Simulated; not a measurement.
# C: a frozen normal mode

Aim: for C, freeze in mode 26 at growing amplitude.

A COD entry behind a cell of this session may itself be a prediction, so a difference from it is no test against experiment.

Program: an electronic-structure code. Level of theory: DFT r2SCAN, scalar-relativistic, plane waves, PAW. These are calculated values, not measurements.

1 further run of the same task is left out (set aside as unsound or not needed). Runs told in other sessions of the task aren't counted.

**1. The starting structure**

It takes space group R-3m (No. 166, trigonal). Conventional cell: a = 2.511 Å, b = 2.511 Å, c = 31.008 Å, α = 90.00°, β = 90.00°, γ = 120.00°. C (site symmetry 3m) has 4 C at 1.54 Å in its first shell of neighbours. Around C (site symmetry 3m) lie 4 C at 1.54 to 1.57 Å.

As a file:

```cif
data_structure
_symmetry_space_group_name_H-M 'R-3m:H'
_symmetry_Int_Tables_number 166
_cell_length_a 2.5113
_cell_length_b 2.5113
_cell_length_c 31.0080
_cell_angle_alpha 90.000
_cell_angle_beta 90.000
_cell_angle_gamma 120.000
_cell_volume 169.36
loop_
_atom_site_label
_atom_site_type_symbol
_atom_site_symmetry_multiplicity
_atom_site_Wyckoff_symbol
_atom_site_fract_x
_atom_site_fract_y
_atom_site_fract_z
_atom_site_occupancy
C1 C 6 c 0.33333 0.66667 0.69148 1
C2 C 6 c 0.33333 0.66667 0.77536 1
C3 C 6 c 0.33333 0.66667 0.82504 1
C4 C 6 c 0.66667 0.33333 0.70819 1
C5 C 6 c 0.66667 0.33333 0.75867 1
```

This cell was relaxed beforehand with the same method: volume 5.65 Å³/atom, gap on the mesh 4.74 eV.

**2. Zero of energy**

The reference gives a free energy of -2515.4747 eV, pressure 0.00 GPa, largest force 0.000 eV/Å and gap on the mesh 4.74 eV. It was computed beforehand with the settings of the runs below.

**3. Next: a frozen normal mode**

Mode 26 of the phonon run on this cell, counted from the lowest, is frozen in: each atom moves by x times its row below, so x is the largest displacement.

```
atom     ux     uy      uz
  C1  0.000  0.000   0.053
  C2  0.000  0.000  -0.293
  C3  0.000  0.000   0.933
  C4  0.000  0.000   1.000
  C5  0.000  0.000  -0.101
  C6  0.000  0.000  -0.371
  C7  0.000  0.000   0.131
  C8  0.000  0.000   0.361
  C9  0.000  0.000  -0.845
 C10  0.000  0.000  -0.869
```

**4. x = -0.200 Å**

input.yaml reads:

```yaml
crystal:
  lattice:
    - [1.2556695594, 0.7249611581, 10.3359979285]
    - [-1.2556695594, 0.7249611581, 10.3359979285]
    - [0.0, -1.4499223163, 10.3359979285]
  atoms:
    - { symbol: C, position: [0.0244752583, 0.0244752583, 0.0244752583] }
    - { symbol: C, position: [0.977072265, 0.977072265, 0.977072265] }
    - { symbol: C, position: [0.1026800508, 0.1026800508, 0.1026800508] }
    - { symbol: C, position: [0.8848540874, 0.8848540874, 0.8848540874] }
    - { symbol: C, position: [0.1590178088, 0.1590178088, 0.1590178088] }
    - { symbol: C, position: [0.8440222236, 0.8440222236, 0.8440222236] }
    - { symbol: C, position: [0.3740063201, 0.3740063201, 0.3740063201] }
    - { symbol: C, position: [0.6228201197, 0.6228201197, 0.6228201197] }
    - { symbol: C, position: [0.4307821805, 0.4307821805, 0.4307821805] }
    - { symbol: C, position: [0.5802696858, 0.5802696858, 0.5802696858] }
basis:
  ecutwfc: 500
kpoints:
  mp_grid: { grid: [12, 12, 12] }
hamiltonian:
  xc: r2scan
scf:
  occupations: { method: gaussian, width: 0.05 }
output:
  forces: true
  stress: true
  eigenvalues: true
  write_density: true
  write_potential: true
  elf: true
  volumetric_format: npy
```

The run is started by

```console
> dft run input.yaml --threads 2 --pin off --max-ram 5120MiB --backend cpu --events-out ev --progress --plain --runs-dir out
```

What it wrote:

```text
Warning: RAYON_NUM_THREADS=2 ignored (pool sized by the plan → 2); use --threads N
basis.fft_grid_basis auto: the FFT boxes are laid along the combinations [[1, -1, 0], [0, 1, 0], [0, -1, 1]] of the cell's own vectors, 2.511, 10.437 and 2.511 Å long. The dense box has 20×80×20 points. Along the cell's own vectors, as sized, it would have 80×80×80, 16.00 times as many. Of the 6 symmetry operations that the crystal satisfies within crystal.symmetry.tolerance (time reversal apart; of a slab, those that keep its plane) the dense box along the cell's own vectors carries 6, and the one as laid loses 4 of those. basis.fft_grid_basis: typed keeps the cell's own vectors: state it where this run's energies or levels are differenced outside the engine with another run's, or held beside a run that keeps those vectors. Those combinations have planes normal to reciprocal vector 3, as the cell's own vectors have. Each planar average written beside output.write_density, output.write_potential has a row for each plane of the box: 20. The volumetric files lie along those combinations, not along the cell's own vectors: a cube or XSF file states them, and fields.json those of NumPy files.
Engine: dft, x86_64-unknown-linux-gnu
Pseudopotentials: kind: paw
Pseudopotential: C, paw, valence charge 4, recommended cutoff 500 eV (meta_gga), C.paw
Functional definition: r2SCAN
  parameter k0 = 0.174
  parameter k1 = 0.065
  parameter a1 = 4.9479
  exchange = r2scan_x(k0 = k0, k1 = k1, a1 = a1)
  correlation = r2scan_c
Crystal: 10 atoms, lattice volume = 56.454 Å³
Basis set: ecut = 500 eV, 1435 PW (Γ), FFT grids on a1−a2, a2, −a2+a3, exchange–correlation on 80×320×80 points (64 copies of the dense FFT grid, shifted against one another)
Bands: 30, of which v1, the nominal top of the filled ones, is band 20 counted from 1 (19 counted from 0)
Symmetry: 6 space group operations
Space group: R3m (ITA 160), of the structure as read, at distance tolerance 3.8e-5 Å
k-points: 189 of 1728 (time reversal used)
Non-local potential: C, projectors of the file, l = 0: 2, l = 1: 2, l = 2: 1
PAW form: soft (Blöchl's): semilocal exchange-correlation on the pseudo side does not see the compensation charge
PAW frozen core: C, regenerated for the run's functional (the file was generated under x = pbe(κ = 0.804, μ = 0.2195149727645171), c = pbe(β = 0.06672455060314922))
PAW one-centre angular grid: C, 302 points (default); XC on 239 of its mesh's 2573 points in the sphere
Initial density: superposition of atomic densities (neutral atoms: chi_scale 0, normalization atom), corrected by the library's trained network
Initial wavefunctions: pseudopotential atomic-orbital guess
Functional: x = r2scan, c = r2scan; τ floored in thin density (d = 2e-4 eV/Å³)
SCF iter   1: F=—  HF=-2509.240690 eV  |F-HF|=—  |Δ(HF+E_count)|=         —  Δρ=1.13e-2  dr2=6.74e-2  dr2_τ=2.05e0  ethr=1.77e-3  ⟨swp⟩=6.2  Hψ=28613  notcnv=0  defer=101
preconditioner: auto → none  [insulator: Δε(μ)=1.220 eV  Ē_g=17.343 eV  σ=0.050 eV  W_gap=1.00  n_scr=8 (ndim 8)  ℏωp=31.3 eV  f_vac=0.000  D(μ)=0.00/eV (n_scr^D=0)  ε∞_Penn≈4.2]
SCF iter   2: F=—  HF=-2509.510581 eV  |F-HF|=—  |Δ(HF+E_count)|=   2.70e-1  Δρ=8.89e-3  dr2=1.34e-1  dr2_τ=3.95e-3  ethr=1.69e-4  ⟨swp⟩=3.0  Hψ=13232  notcnv=0  defer=648
SCF iter   3: F=—  HF=-2509.498850 eV  |F-HF|=—  |Δ(HF+E_count)|=   1.17e-2  Δρ=6.12e-3  dr2=5.88e-2  dr2_τ=1.34e-3  ethr=1.69e-4  ⟨swp⟩=3.3  Hψ=9638  notcnv=0  defer=648
SCF iter   4: F=—  HF=-2509.493653 eV  |F-HF|=—  |Δ(HF+E_count)|=   5.20e-3  Δρ=3.32e-3  dr2=1.24e-2  dr2_τ=6.43e-4  ethr=1.47e-4  ⟨swp⟩=1.8  Hψ=7636  notcnv=0  defer=591
SCF iter   5: F=—  HF=-2509.491888 eV  |F-HF|=—  |Δ(HF+E_count)|=   1.76e-3  Δρ=1.37e-3  dr2=7.50e-4  dr2_τ=6.28e-5  ethr=3.10e-5  ⟨swp⟩=2.0  Hψ=7550  notcnv=0  defer=591
SCF iter   6: F=—  HF=-2509.491843 eV  |F-HF|=—  |Δ(HF+E_count)|=   4.51e-5  Δρ=4.68e-4  dr2=5.67e-5  dr2_τ=1.15e-5  ethr=1.88e-6  ⟨swp⟩=2.1  Hψ=7154  notcnv=0  defer=591
SCF iter   7: F=—  HF=-2509.491852 eV  |F-HF|=—  |Δ(HF+E_count)|=   9.33e-6  Δρ=1.69e-4  dr2=7.13e-6  dr2_τ=5.99e-7  ethr=1.42e-7  ⟨swp⟩=2.6  Hψ=8852  notcnv=0  defer=614
SCF iter   8: F=—  HF=-2509.491854 eV  |F-HF|=—  |Δ(HF+E_count)|=   2.11e-6  Δρ=4.95e-5  dr2=1.56e-6  dr2_τ=1.46e-7  ethr=1.78e-8  ⟨swp⟩=2.5  Hψ=8126  notcnv=0  defer=615
SCF iter   9: F=-2509.491854 eV  HF=-2509.491854 eV  |F-HF|=2.51e-8  |Δ(HF+E_count)|=   1.84e-8  Δρ=1.71e-5  dr2=7.13e-8  dr2_τ=1.04e-8  ethr=2.50e-10  ⟨swp⟩=14.3  Hψ=42547  notcnv=0
SCF 1 converged in 9 iterations: F = -2509.491854 eV  dr2 = 7.13e-8
SCF converged after 9 iterations
Free energy (F): -2509.491854 eV
Harris-Foulkes:  -2509.491854 eV  (|F-HF|=2.51e-8)
Internal energy: -2509.491854 eV  (E = F + TS)
E sigma→0 (E₀):  -2509.491854 eV
Fermi energy:    16.100035 eV
--- Per-component energies (eV) ---
  E_band       = 151.197265
  E_kinetic    = 927.990988
  E_local      = -625.631483  (includes V_loc(G=0)·N_el)
  E_nonlocal   = 267.012248
  E_hartree    = 138.442746
  E_xc         = -480.010086
  E_vxc        = -663.744757  (∫ρ·V_xc dr)
  E_paw        = -1008.021968  (= ΣΔE_a)
  E_vpaw       = -66.612649  (= ΣTr[D̂ρ^β])
  E_aug_tail   = 0.000045  (compensation charges beyond the density's cutoff)
  E_vtau       = 35.298882  (kinetic-family band-sum trace: ∫τ·v_τ [+ j·A + Jᵃ·Aᵃ] dr)
  E_ewald      = -1729.026607
  E_core_change = -0.247737  (= ΣΔE_core)
  E_smearing   = -0.000000  (= −TS)
  E_closure    = 0.000000  (closes the sum)
  Σ components = -2509.491854   (vs F -2509.491854, Δ=0.00e0)
--- Forces (eV/Å), atoms counted from 1 ---
  atom   1  C     -0.00000000    -0.00000000     0.95725414
  atom   2  C      0.00000000     0.00000000    -4.48607068
  atom   3  C     -0.00000000    -0.00000000     9.83416577
  atom   4  C      0.00000000    -0.00000000    20.69664618
  atom   5  C      0.00000000    -0.00000000     0.17642225
  atom   6  C     -0.00000000     0.00000000   -11.90385835
  atom   7  C      0.00000000    -0.00000000     0.17392574
  atom   8  C     -0.00000000    -0.00000000     9.88741196
  atom   9  C      0.00000000     0.00000000    -8.89825718
  atom  10  C     -0.00000000     0.00000000   -16.43762089
  max |Σ_I F_I| component: 1.89e-5 eV/Å
--- Stress (GPa, compression-positive) ---
       10.233823       0.000000       0.000000
        0.000000      10.233823      -0.000000
        0.000000      -0.000000      41.057635
  P = ⅓ Tr σ = 20.5084 GPa (205.084 kbar)
--- Band table (eV; the first three rows and the last of 189) ---
  k-point 0: bands = ["-9.7476", "-8.4990", "-8.3734", "-5.9087", "-3.8290", "0.3556", "1.3392", "6.6094", "7.6741", "8.9804", "8.9804", "10.8150", "10.8150", "11.2891", "11.2891", "12.4038", "12.4038", "13.6713", "15.4754", "15.4754", "18.2375", "18.3672", "18.3672", "20.2324", "20.2324", "21.1267", "21.2920", "21.2920", "22.2476", "22.2476"]
  k-point 1: bands = ["-9.5702", "-8.3410", "-8.1797", "-5.7490", "-3.6471", "0.4583", "1.5230", "6.6093", "7.7120", "8.1868", "8.6205", "9.9435", "10.4455", "10.4950", "10.9629", "11.6281", "12.1247", "13.4650", "14.6916", "15.2357", "18.3353", "18.5030", "18.6621", "20.1405", "20.8082", "21.1970", "21.4891", "21.6658", "22.1266", "22.8357"]
  k-point 2: bands = ["-9.0402", "-7.8536", "-7.6181", "-5.2729", "-3.1075", "0.7624", "2.0341", "6.2150", "6.5519", "7.5767", "7.7895", "8.0111", "8.7915", "9.6104", "9.9296", "10.2021", "11.4241", "12.6016", "13.0964", "14.6006", "18.1255", "18.6710", "19.2698", "19.8039", "20.9440", "21.4033", "22.1641", "22.6329", "22.8231", "23.2000"]
  k-point 188: bands = ["-9.6763", "-9.0010", "-7.5616", "-6.6332", "-2.8275", "-1.3483", "3.9097", "4.0617", "8.9495", "8.9787", "8.9787", "10.9576", "10.9576", "11.0866", "11.0866", "12.4955", "12.4955", "13.3268", "15.3937", "15.3937", "18.3399", "18.5880", "18.5880", "19.9018", "19.9018", "21.1179", "21.4965", "21.4965", "22.2110", "22.2110"]
```

Wall time 17 s (2 threads of AMD EPYC 9R45 (Zen 5), shared host); peak memory 0.72 GiB.

The maps below are laid out on this run's own conventional cell (a, b, c = 2.511, 2.511, 31.008 Å).

Density in a lattice plane of the grid's cell (edges 2.51 and 31.01 Å, at 0.000 of the third edge), which holds C.

Ten even steps from ' ' (0.10 e/Å³) to '@' (2.49 e/Å³):
```
......::....
++==::::::==
%%**::..::**
      ..    
    ..--..  
    --**--  
......::....
@@++..  ..++
....::::::..
    --**--  
--::......::
==::      ::
::::::::::::
    --++--  
    ..--..  
    ......  
**++..  ..++
**##==::==##
............
##==      ==
```
Columns run along the first of these edges and rows up along the second, over one cell in 6 and 20 even steps from the bottom left corner. Atoms in the plane (fractional): C at (1.00, 0.02), C at (1.00, 0.98), C at (0.00, 0.10), C at (1.00, 0.88), C at (1.00, 0.16), C at (0.00, 0.84), C at (1.00, 0.37), C at (0.00, 0.62), C at (0.00, 0.43), C at (0.00, 0.58).

ELF in the same plane.

Values, 12 rows by 6 columns:
```
0.24 0.36 0.55 0.55 0.55 0.36
0.26 0.71 0.79 0.59 0.79 0.71
0.02 0.11 0.54 0.74 0.54 0.12
0.03 0.06 0.27 0.43 0.27 0.06
0.09 0.50 0.56 0.19 0.55 0.49
0.03 0.23 0.80 0.94 0.80 0.23
0.49 0.60 0.53 0.37 0.53 0.60
0.05 0.07 0.27 0.44 0.27 0.07
0.03 0.15 0.55 0.71 0.55 0.15
0.12 0.68 0.79 0.55 0.79 0.69
0.52 0.63 0.53 0.39 0.53 0.63
0.93 0.82 0.26 0.04 0.26 0.82
```
Columns run along the first of these edges and rows up along the second, over one cell in 6 and 12 even steps from the bottom left corner. Atoms in the plane (fractional): C at (1.00, 0.02), C at (1.00, 0.98), C at (0.00, 0.10), C at (1.00, 0.88), C at (1.00, 0.16), C at (0.00, 0.84), C at (1.00, 0.37), C at (0.00, 0.62), C at (0.00, 0.43), C at (0.00, 0.58).

Both are smooth fields of the valence electrons: close to the nuclei they are not physical.

Outside the cores ELF peaks at 0.94 on the C–C line, 0.6 Å from C.

**5. Point x = 0.150 Å**

input.yaml reads:

```yaml
crystal:
  lattice:
    - [1.2556695594, 0.7249611581, 10.3359979285]
    - [-1.2556695594, 0.7249611581, 10.3359979285]
    - [0.0, -1.4499223163, 10.3359979285]
  atoms:
    - { symbol: C, position: [0.0250747085, 0.0250747085, 0.0250747085] }
    - { symbol: C, position: [0.973764649, 0.973764649, 0.973764649] }
    - { symbol: C, position: [0.113207897, 0.113207897, 0.113207897] }
    - { symbol: C, position: [0.8961414994, 0.8961414994, 0.8961414994] }
    - { symbol: C, position: [0.1578816719, 0.1578816719, 0.1578816719] }
    - { symbol: C, position: [0.8398383039, 0.8398383039, 0.8398383039] }
    - { symbol: C, position: [0.3754883216, 0.3754883216, 0.3754883216] }
    - { symbol: C, position: [0.6268918485, 0.6268918485, 0.6268918485] }
    - { symbol: C, position: [0.4212453397, 0.4212453397, 0.4212453397] }
    - { symbol: C, position: [0.5704657605, 0.5704657605, 0.5704657605] }
basis:
  ecutwfc: 500
kpoints:
  mp_grid: { grid: [12, 12, 12] }
hamiltonian:
  xc: r2scan
scf:
  occupations: { method: gaussian, width: 0.05 }
output:
  forces: true
  stress: true
  eigenvalues: true
```

The run is started by

```console
> dft run input.yaml --threads 2 --pin off --max-ram 5120MiB --backend cpu --events-out ev --progress --plain --runs-dir out
```

What it wrote, shortened:

```text
[...]
SCF converged after 9 iterations
Free energy (F): -2512.469922 eV
[...]
E sigma→0 (E₀):  -2512.469922 eV
Fermi energy:    16.130633 eV
[...]
--- Forces (eV/Å), atoms counted from 1 ---
  atom   1  C     -0.00000000     0.00000000    -0.53938608
  atom   2  C      0.00000000    -0.00000000     3.07762848
  atom   3  C     -0.00000000     0.00000000   -12.24655497
  atom   4  C      0.00000000     0.00000000    -8.22218398
  atom   5  C      0.00000000    -0.00000000     2.87461495
  atom   6  C     -0.00000000    -0.00000000     2.44743947
  atom   7  C      0.00000000     0.00000000    -2.92463884
  atom   8  C     -0.00000000     0.00000000    -2.39813198
[...]
--- Stress (GPa, compression-positive) ---
        6.204475       0.000000       0.000000
        0.000000       6.204475      -0.000000
        0.000000      -0.000000      16.443554
  P = ⅓ Tr σ = 9.6175 GPa (96.175 kbar)
--- Band table (eV; the first three rows and the last of 189) ---
[...]
```

Run time: 9.5 s. Hardware: 2 threads of AMD EPYC 9R45 (Zen 5), shared host; peak memory 0.69 GiB.

**6. Point x = -0.100 Å**

input.yaml reads:

```yaml
crystal:
  lattice:
    - [1.2556695594, 0.7249611581, 10.3359979285]
    - [-1.2556695594, 0.7249611581, 10.3359979285]
    - [0.0, -1.4499223163, 10.3359979285]
  atoms:
    - { symbol: C, position: [0.0246465298, 0.0246465298, 0.0246465298] }
    - { symbol: C, position: [0.9761272318, 0.9761272318, 0.9761272318] }
    - { symbol: C, position: [0.1056880068, 0.1056880068, 0.1056880068] }
    - { symbol: C, position: [0.8880790623, 0.8880790623, 0.8880790623] }
    - { symbol: C, position: [0.1586931982, 0.1586931982, 0.1586931982] }
    - { symbol: C, position: [0.8428268179, 0.8428268179, 0.8428268179] }
    - { symbol: C, position: [0.3744297491, 0.3744297491, 0.3744297491] }
    - { symbol: C, position: [0.6239834708, 0.6239834708, 0.6239834708] }
    - { symbol: C, position: [0.4280573689, 0.4280573689, 0.4280573689] }
    - { symbol: C, position: [0.5774685643, 0.5774685643, 0.5774685643] }
basis:
  ecutwfc: 500
kpoints:
  mp_grid: { grid: [12, 12, 12] }
hamiltonian:
  xc: r2scan
scf:
  occupations: { method: gaussian, width: 0.05 }
output:
  forces: true
  stress: true
  eigenvalues: true
```

The run is started by

```console
> dft run input.yaml --threads 2 --pin off --max-ram 5120MiB --backend cpu --events-out ev --progress --plain --runs-dir out
```

What it wrote, shortened:

```text
Warning: RAYON_NUM_THREADS=2 ignored (pool sized by the plan → 2); use --threads N
[...]
[... 3 set-up lines as earlier in the session ...]
[...]
Crystal: 10 atoms, lattice volume = 56.454 Å³
Basis set: ecut = 500 eV, 1435 PW (Γ), FFT grids on a1−a3, a2−a3, a3, exchange–correlation on 80×80×320 points (64 copies of the dense FFT grid, shifted against one another)
Bands: 30, of which v1, the nominal top of the filled ones, is band 20 counted from 1 (19 counted from 0)
[... 2 set-up lines as earlier in the session ...]
k-points: 189 of 1728 (time reversal used)
[...]
SCF iter   1: F=—  HF=-2513.728717 eV  |F-HF|=—  |Δ(HF+E_count)|=         —  Δρ=9.70e-3  dr2=2.41e-2  dr2_τ=1.95e0  ethr=1.77e-3  ⟨swp⟩=6.1  Hψ=28109  notcnv=0  defer=113
[...]
SCF iter   8: F=-2514.005916 eV  HF=-2514.005916 eV  |F-HF|=3.16e-8  |Δ(HF+E_count)|=   1.06e-6  Δρ=1.53e-5  dr2=6.97e-8  dr2_τ=7.71e-9  ethr=2.50e-10  ⟨swp⟩=8.9  Hψ=28208  notcnv=0
[...]
SCF converged after 8 iterations
Free energy (F): -2514.005916 eV
[...]
E sigma→0 (E₀):  -2514.005916 eV
Fermi energy:    16.153585 eV
[...]
--- Forces (eV/Å), atoms counted from 1 ---
  atom   1  C     -0.00000000    -0.00000000     0.44676219
  atom   2  C      0.00000000     0.00000000    -2.29799131
  atom   3  C     -0.00000000    -0.00000000     6.15410208
  atom   4  C      0.00000000    -0.00000000     8.96781432
  atom   5  C      0.00000000     0.00000000    -0.25078262
  atom   6  C     -0.00000000     0.00000000    -4.09717438
  atom   7  C      0.00000000    -0.00000000     0.50606588
  atom   8  C     -0.00000000    -0.00000000     3.73568417
[...]
--- Stress (GPa, compression-positive) ---
        2.682139       0.000000       0.000000
        0.000000       2.682139      -0.000000
        0.000000      -0.000000       8.619703
  P = ⅓ Tr σ = 4.6613 GPa (46.613 kbar)
--- Band table (eV; the first three rows and the last of 189) ---
[...]
```

It took 8.9 s on 2 threads of AMD EPYC 9R45 (Zen 5), shared host; peak memory 0.7 GiB.

**7. Point x = 0.050 Å**

input.yaml reads:

```yaml
crystal:
  lattice:
    - [1.2556695594, 0.7249611581, 10.3359979285]
    - [-1.2556695594, 0.7249611581, 10.3359979285]
    - [0.0, -1.4499223163, 10.3359979285]
  atoms:
    - { symbol: C, position: [0.024903437, 0.024903437, 0.024903437] }
    - { symbol: C, position: [0.9747096821, 0.9747096821, 0.9747096821] }
    - { symbol: C, position: [0.1101999409, 0.1101999409, 0.1101999409] }
    - { symbol: C, position: [0.8929165245, 0.8929165245, 0.8929165245] }
    - { symbol: C, position: [0.1582062824, 0.1582062824, 0.1582062824] }
    - { symbol: C, position: [0.8410337095, 0.8410337095, 0.8410337095] }
    - { symbol: C, position: [0.3750648926, 0.3750648926, 0.3750648926] }
    - { symbol: C, position: [0.6257284974, 0.6257284974, 0.6257284974] }
    - { symbol: C, position: [0.4239701514, 0.4239701514, 0.4239701514] }
    - { symbol: C, position: [0.573266882, 0.573266882, 0.573266882] }
basis:
  ecutwfc: 500
kpoints:
  mp_grid: { grid: [12, 12, 12] }
hamiltonian:
  xc: r2scan
scf:
  occupations: { method: gaussian, width: 0.05 }
output:
  forces: true
  stress: true
  eigenvalues: true
```

The run is started by

```console
> dft run input.yaml --threads 2 --pin off --max-ram 5120MiB --backend cpu --events-out ev --progress --plain --runs-dir out
```

What it wrote, shortened:

```text
Warning: RAYON_NUM_THREADS=2 ignored (pool sized by the plan → 2); use --threads N
[...]
[... 3 set-up lines as earlier in the session ...]
[...]
Crystal: 10 atoms, lattice volume = 56.454 Å³
Basis set: ecut = 500 eV, 1435 PW (Γ), FFT grids on a1−a3, a2−a3, a3, exchange–correlation on 80×80×320 points (64 copies of the dense FFT grid, shifted against one another)
Bands: 30, of which v1, the nominal top of the filled ones, is band 20 counted from 1 (19 counted from 0)
[... 2 set-up lines as earlier in the session ...]
k-points: 189 of 1728 (time reversal used)
[...]
SCF iter   1: F=—  HF=-2514.842138 eV  |F-HF|=—  |Δ(HF+E_count)|=         —  Δρ=9.46e-3  dr2=1.90e-2  dr2_τ=1.93e0  ethr=1.77e-3  ⟨swp⟩=5.9  Hψ=27735  notcnv=0  defer=133
[...]
SCF iter   8: F=-2515.123572 eV  HF=-2515.123572 eV  |F-HF|=1.74e-8  |Δ(HF+E_count)|=   2.25e-7  Δρ=1.38e-5  dr2=5.02e-8  dr2_τ=5.52e-9  ethr=2.50e-10  ⟨swp⟩=8.2  Hψ=25324  notcnv=0
[...]
SCF converged after 8 iterations
Free energy (F): -2515.123572 eV
[...]
E sigma→0 (E₀):  -2515.123572 eV
Fermi energy:    15.897564 eV
[...]
--- Forces (eV/Å), atoms counted from 1 ---
  atom   1  C     -0.00000000     0.00000000    -0.19452918
  atom   2  C      0.00000000    -0.00000000     1.10032262
  atom   3  C     -0.00000000     0.00000000    -3.78535115
  atom   4  C      0.00000000     0.00000000    -3.49706429
  atom   5  C      0.00000000    -0.00000000     0.55138731
  atom   6  C     -0.00000000    -0.00000000     1.18605230
  atom   7  C      0.00000000     0.00000000    -0.64748494
  atom   8  C     -0.00000000     0.00000000    -1.17504398
[...]
--- Stress (GPa, compression-positive) ---
        0.878030       0.000000       0.000000
        0.000000       0.878030      -0.000000
        0.000000      -0.000000       1.685453
  P = ⅓ Tr σ = 1.1472 GPa (11.472 kbar)
--- Band table (eV; the first three rows and the last of 189) ---
[...]
```

Wall time 8.6 s (2 threads of AMD EPYC 9R45 (Zen 5), shared host); peak memory 0.7 GiB.

[end of part 1 of 2]
